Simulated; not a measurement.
**GaSiP (triplet): from Hartree-Fock to the top rungs at distance Ga1–Si2 = 2.554 Å, cc-pVDZ**

Aim: climb from Hartree-Fock through coupled cluster and multireference methods for GaSiP (triplet) at one geometry and basis, and see what each rung misses.

Method: cc-pVDZ, core rule «outside noble gas», up to 24 orbitals frozen; program: unnamed code, Gaussian basis.

To be run: UHF; CCSD(T) on ROHF; CCSD(T) on UHF; BCCD(T) on ROHF; CISD; CCSDT(Q) on ROHF; CCSDT(Q) on UHF; CASSCF and MRCISD+Q, 4 electrons in 4 orbitals; CASSCF and NEVPT2, 4 electrons in 4 orbitals; CASSCF and NEVPT2, 10 electrons in 11 orbitals.

34 further runs of the same task are left out: 3 for a known fault of the program, 2 for a mislabelled method, 21 that didn't finish, 8 set aside as unsound or not needed.

## (1) The geometry

The geometry derives from a PBE0/def2-TZVP stationary point (not a proven minimum). One bond is set to the value named and the two fragments are kept rigid. No spin-orbit coupling is included. The filled d shell of Ga may be among the frozen orbitals whatever the setting's name suggests; the logs give the count.

3 atoms, charge 0, spin multiplicity 3.

Atoms are counted from 1 here; the program's logs count them from 0.

Bond lengths: Ga1–Si2 2.554 Å, Si2–P3 2.106 Å. Angles: Ga1–Si2–P3 180.0°.

In the tables R marks a restricted open-shell determinant and U an unrestricted one; 'pair' is the active space of 4 electrons in 4 orbitals; 'valence' is the active space of 10 electrons in 11 orbitals; energies count from the table's Hartree-Fock row.

## (2) UHF

File in.yaml:

```yaml
crystal:
  periodic: [false, false, false]
  atoms:
    - {symbol: Ga, position_ang: [0.000000, 0.000000, 2.404633]}
    - {symbol: Si, position_ang: [0.000000, 0.000000, -0.149167]}
    - {symbol: P, position_ang: [0.000000, 0.000000, -2.255467]}
basis:
  gaussian: {orbitals: cc-pVDZ}
magnetization: {spin_polarized: true, initial_magnetization: 2}
hamiltonian: {xc: hf}
output: {orbitals: {seedname: orbitals}}
```

On the command line:

```sh
$ dft run in.yaml --threads 1 --pin off --events-out ev --progress --plain --max-ram 2393MiB
```

Standard output, cut to the lines that bear on the results:

```text
Functional definition: HF
  name "HF"
  cite "Fock, Z. Phys. 61, 126 (1930) doi:10.1007/BF01340294"
  parent pbe
[...]
701 factors; integrals over basis functions are off by at most 7.8e-4 eV
[...]
mean field -69465.68180343 eV, -2552.8167207457 hartree, gradient 1.8e-6 eV, S^2 2.493837; 12 other end points of the search recorded, 0 dependent functions left out
reference -69465.68180343 eV, -2552.8167207457 hartree; 31, 29 occupied and 32, 34 virtual orbitals, 701 factors
Total energy: -69465.68180343 eV, -2552.8167207457 hartree
```

Run time: 18 s. Hardware: 1 thread of Arm Neoverse V1, shared host.

From the report: ⟨S²⟩ of the determinant 2.494 (pure triplet: 2.00).

## (3) CCSD(T) on ROHF

Edit in.yaml of step 2 so:

```diff
@@ -8,4 +8,3 @@
   gaussian: {orbitals: cc-pVDZ}
-magnetization: {spin_polarized: true, initial_magnetization: 2}
-hamiltonian: {xc: hf}
-output: {orbitals: {seedname: orbitals}}
+magnetization: {spin_polarized: false, initial_magnetization: 2}
+correlation: {method: ccsd_t, electrons: outside_noble_gas}
```

Same command.

Standard output, cut to the lines that bear on the results:

```text
Functional definition: HF
  name "HF"
  cite "Fock, Z. Phys. 61, 126 (1930) doi:10.1007/BF01340294"
  parent pbe
[...]
701 factors; integrals over basis functions are off by at most 7.8e-4 eV
[...]
mean field -69465.34416290 eV, -2552.8043126850 hartree, gradient 6.4e-6 eV, S^2 2.000000; 19 other end points of the search recorded, 0 dependent functions left out
[...]
determinant -69465.34416290 eV, -2552.8043126850 hartree, with singles and doubles -69472.28802674 eV, -2553.0594949747 hartree
determinant -69464.93619558 eV, -2552.7893201627 hartree, with singles and doubles -69471.88536064 eV, -2553.0446972682 hartree
determinant -69464.17360288 eV, -2552.7612953979 hartree, with singles and doubles -69471.72173798 eV, -2553.0386842466 hartree
determinant -69462.56564537 eV, -2552.7022040492 hartree, with singles and doubles -69469.87500438 eV, -2552.9708180384 hartree
[...]
determinant -69462.12002479 eV, -2552.6858277952 hartree, with singles and doubles -69469.34333963 eV, -2552.9512797194 hartree
determinant -69462.04727762 eV, -2552.6831543858 hartree, with singles and doubles -69469.47095096 eV, -2552.9559693492 hartree
determinant -69465.34416290 eV, -2552.8043126850 hartree, with singles and doubles -69472.29395155 eV, -2553.0597127074 hartree
determinant -69464.93619558 eV, -2552.7893201627 hartree, with singles and doubles -69471.88810872 eV, -2553.0447982583 hartree
[...]
24 core orbitals not correlated: weight in the atoms' cores, before any rotation towards them, 1.000 or more for the frozen orbitals, at most 0.000 for the correlated occupied ones
reference -69465.34416290 eV, -2552.8043126850 hartree; 7, 5 occupied and 32, 34 virtual orbitals, 701 factors
second order -5.76572577 eV of doubles, -0.10140130 eV of singles
cycle   1  -6.94978329 eV  change    5.4e-6 eV  update   5.9e-6
perturbative correction -0.39801224 eV, -0.0146266800 hartree
Total energy: -69472.69195842 eV, -2553.0743391901 hartree
```

Wall time 47 s (1 thread of Arm Neoverse V1, shared host).

From the report: correlation -7.3478 eV; T1 0.031; largest double amplitude 0.08.

## (4) CCSD(T) on UHF

Edit in.yaml of step 3 so:

```diff
@@ -8,3 +8,3 @@
   gaussian: {orbitals: cc-pVDZ}
-magnetization: {spin_polarized: false, initial_magnetization: 2}
+magnetization: {spin_polarized: true, initial_magnetization: 2}
 correlation: {method: ccsd_t, electrons: outside_noble_gas}
```

The command is unchanged.

Standard output, cut to the lines that bear on the results:

```text
Functional definition: HF
  name "HF"
  cite "Fock, Z. Phys. 61, 126 (1930) doi:10.1007/BF01340294"
  parent pbe
[...]
701 factors; integrals over basis functions are off by at most 7.8e-4 eV
[...]
mean field -69465.68180343 eV, -2552.8167207457 hartree, gradient 2.2e-6 eV, S^2 2.493837; 35 other end points of the search recorded, 0 dependent functions left out
determinant -69465.68180343 eV, -2552.8167207457 hartree, with singles and doubles -69472.25449323 eV, -2553.0582626407 hartree
determinant -69465.64211171 eV, -2552.8152621022 hartree, with singles and doubles -69472.21943324 eV, -2553.0569742101 hartree
determinant -69465.14615808 eV, -2552.7970361421 hartree, with singles and doubles -69471.89741590 eV, -2553.0451402909 hartree
determinant -69464.99204311 eV, -2552.7913725215 hartree, with singles and doubles -69471.70632951 eV, -2553.0381179956 hartree
[...]
determinant -69464.99204311 eV, -2552.7913725215 hartree, with singles and doubles -69471.75696676 eV, -2553.0399788804 hartree
determinant -69464.54431473 eV, -2552.7749188069 hartree, with singles and doubles -69471.78753449 eV, -2553.0411022237 hartree
determinant -69465.52279504 eV, -2552.8108772951 hartree, with singles and doubles -69472.29105993 eV, -2553.0596064421 hartree
determinant -69465.52279504 eV, -2552.8108772951 hartree, with singles and doubles -69472.29672411 eV, -2553.0598145970 hartree
24 core orbitals not correlated: weight in the atoms' cores, before any rotation towards them, 1.000 or more for the frozen orbitals, at most 0.000 for the correlated occupied ones
reference -69465.68180343 eV, -2552.8167207457 hartree; 7, 5 occupied and 32, 34 virtual orbitals, 701 factors
second order -5.19278472 eV of doubles, -0.00000000 eV of singles
cycle   1  -6.60077170 eV  change    9.3e-7 eV  update   2.2e-6
perturbative correction -0.37132974 eV, -0.0136461161 hartree
Total energy: -69472.65390487 eV, -2553.0729407477 hartree
```

Run time: 1.7 min. Hardware: 1 thread of Arm Neoverse V1, shared host.

From the report: ⟨S²⟩ of the determinant 2.494 (pure triplet: 2.00); correlation -6.9721 eV; T1 0.068; largest double amplitude 0.11.

## (5) BCCD(T) on ROHF

Edit in.yaml of step 4 so:

```diff
@@ -8,3 +8,3 @@
   gaussian: {orbitals: cc-pVDZ}
-magnetization: {spin_polarized: true, initial_magnetization: 2}
-correlation: {method: ccsd_t, electrons: outside_noble_gas}
+magnetization: {spin_polarized: false, initial_magnetization: 2}
+correlation: {method: bccd_t, electrons: outside_noble_gas}
```

The command is unchanged.

Standard output, cut to the lines that bear on the results:

```text
Functional definition: HF
  name "HF"
  cite "Fock, Z. Phys. 61, 126 (1930) doi:10.1007/BF01340294"
  parent pbe
[...]
701 factors; integrals over basis functions are off by at most 7.8e-4 eV
[...]
mean field -69465.34416290 eV, -2552.8043126850 hartree, gradient 6.4e-6 eV, S^2 2.000000; 19 other end points of the search recorded, 0 dependent functions left out
[...]
determinant -69465.34416290 eV, -2552.8043126850 hartree, with singles and doubles -69472.28802674 eV, -2553.0594949747 hartree
determinant -69464.93619558 eV, -2552.7893201627 hartree, with singles and doubles -69471.88536064 eV, -2553.0446972682 hartree
determinant -69464.17360288 eV, -2552.7612953979 hartree, with singles and doubles -69471.72173798 eV, -2553.0386842466 hartree
determinant -69462.56564537 eV, -2552.7022040492 hartree, with singles and doubles -69469.87500438 eV, -2552.9708180384 hartree
[...]
determinant -69462.04727762 eV, -2552.6831543858 hartree, with singles and doubles -69469.47095096 eV, -2552.9559693492 hartree
determinant -69465.34416290 eV, -2552.8043126850 hartree, with singles and doubles -69472.29395155 eV, -2553.0597127074 hartree
determinant -69464.93619558 eV, -2552.7893201627 hartree, with singles and doubles -69471.88810872 eV, -2553.0447982583 hartree
[...]
24 core orbitals not correlated: weight in the atoms' cores, before any rotation towards them, 1.000 or more for the frozen orbitals, at most 0.000 for the correlated occupied ones
reference -69465.34416290 eV, -2552.8043126850 hartree; 7, 5 occupied and 32, 34 virtual orbitals, 701 factors
second order -5.76572577 eV of doubles, -0.10140130 eV of singles
cycle   1  -6.93332423 eV  change    1.6e-2 eV  update   2.2e-2
[...]
cycle  14  -6.93275302 eV  change   -7.6e-6 eV  update   1.0e-5
perturbative correction -0.41095611 eV, -0.0151023586 hartree
Total energy: -69472.68787203 eV, -2553.0741890179 hartree
```

It took 51 s on 1 thread of Arm Neoverse V1, shared host.

From the report: correlation -7.3437 eV; largest double amplitude 0.09.

## (6) CISD

Edit in.yaml of step 5 so:

```diff
@@ -9,2 +9,2 @@
 magnetization: {spin_polarized: false, initial_magnetization: 2}
-correlation: {method: bccd_t, electrons: outside_noble_gas}
+correlation: {active_space: {ras: {orbitals: [5, 2, 32], electrons: 12, max_holes: 2, max_particles: 2}, fixed_orbitals: true}}
```

Same command.

Standard output, cut to the lines that bear on the results:

```text
Functional definition: HF
  name "HF"
  cite "Fock, Z. Phys. 61, 126 (1930) doi:10.1007/BF01340294"
  parent pbe
[...]
701 factors; integrals over basis functions are off by at most 7.8e-4 eV
[...]
mean field -69465.34416290 eV, -2552.8043126850 hartree, gradient 6.4e-6 eV, S^2 2.000000; 14 other end points of the search recorded, 0 dependent functions left out
reference -69465.34416290 eV, -2552.8043126850 hartree; 31, 29 occupied and 32, 34 virtual orbitals, 701 factors
state -69471.46211389 eV, -2553.0291432371 hartree
Total energy: -69471.46211389 eV, -2553.0291432371 hartree
```

It took 15 s on 1 thread of Arm Neoverse V1, shared host.

From the report: 63,017 determinants.

## (7) CCSDT(Q) on ROHF

Edit in.yaml of step 6 so:

```diff
@@ -9,2 +9,2 @@
 magnetization: {spin_polarized: false, initial_magnetization: 2}
-correlation: {active_space: {ras: {orbitals: [5, 2, 32], electrons: 12, max_holes: 2, max_particles: 2}, fixed_orbitals: true}}
+correlation: {method: ccsdt_q, electrons: outside_noble_gas}
```

Launched as before.

Standard output, cut to the lines that bear on the results:

```text
Functional definition: HF
  name "HF"
  cite "Fock, Z. Phys. 61, 126 (1930) doi:10.1007/BF01340294"
  parent pbe
[...]
1196 factors; integrals over basis functions are off by at most 1.7e-7 eV
[...]
mean field -69465.34422014 eV, -2552.8043147886 hartree, gradient 7.1e-6 eV, S^2 2.000000; 20 other end points of the search recorded, 0 dependent functions left out
[...]
determinant -69465.34422014 eV, -2552.8043147886 hartree, with singles and doubles -69472.28808971 eV, -2553.0594972888 hartree
determinant -69464.93625825 eV, -2552.7893224658 hartree, with singles and doubles -69471.88542725 eV, -2553.0446997164 hartree
determinant -69464.17366728 eV, -2552.7612977644 hartree, with singles and doubles -69471.72179103 eV, -2553.0386861959 hartree
determinant -69462.56569743 eV, -2552.7022059624 hartree, with singles and doubles -69469.87506864 eV, -2552.9708204001 hartree
[...]
determinant -69462.04733005 eV, -2552.6831563125 hartree, with singles and doubles -69469.47101804 eV, -2552.9559718142 hartree
determinant -69465.34422014 eV, -2552.8043147886 hartree, with singles and doubles -69472.29401448 eV, -2553.0597150200 hartree
determinant -69464.93625825 eV, -2552.7893224658 hartree, with singles and doubles -69471.88817509 eV, -2553.0448006973 hartree
[...]
24 core orbitals not correlated: weight in the atoms' cores, before any rotation towards them, 1.000 or more for the frozen orbitals, at most 0.000 for the correlated occupied ones
reference -69465.34422014 eV, -2552.8043147886 hartree; 7, 5 occupied and 32, 34 virtual orbitals, 1196 factors
second order -5.76574726 eV of doubles, -0.10140120 eV of singles
cycle   1  -6.52365743 eV  change   -6.5e-1 eV  update   1.3e-1
[...]
cycle  34  -7.51508716 eV  change    6.6e-7 eV  update   9.6e-7
perturbative correction -0.11572130 eV, -0.0042526792 hartree
WARN: these amplitudes may be one of several solutions (largest doubles amplitude 0.51, level shift 0.00 eV)
Total energy: -69472.97502859 eV, -2553.0847418271 hartree
```

Run time: 2.1 min. Hardware: 1 thread of Arm Neoverse V1, shared host; peak memory 0.63 GiB.

From the report: correlation -7.6308 eV; T1 0.034; largest double amplitude 0.51. The report flags that the cluster equations may have other roots.

(Continued in part 2 of 2.)
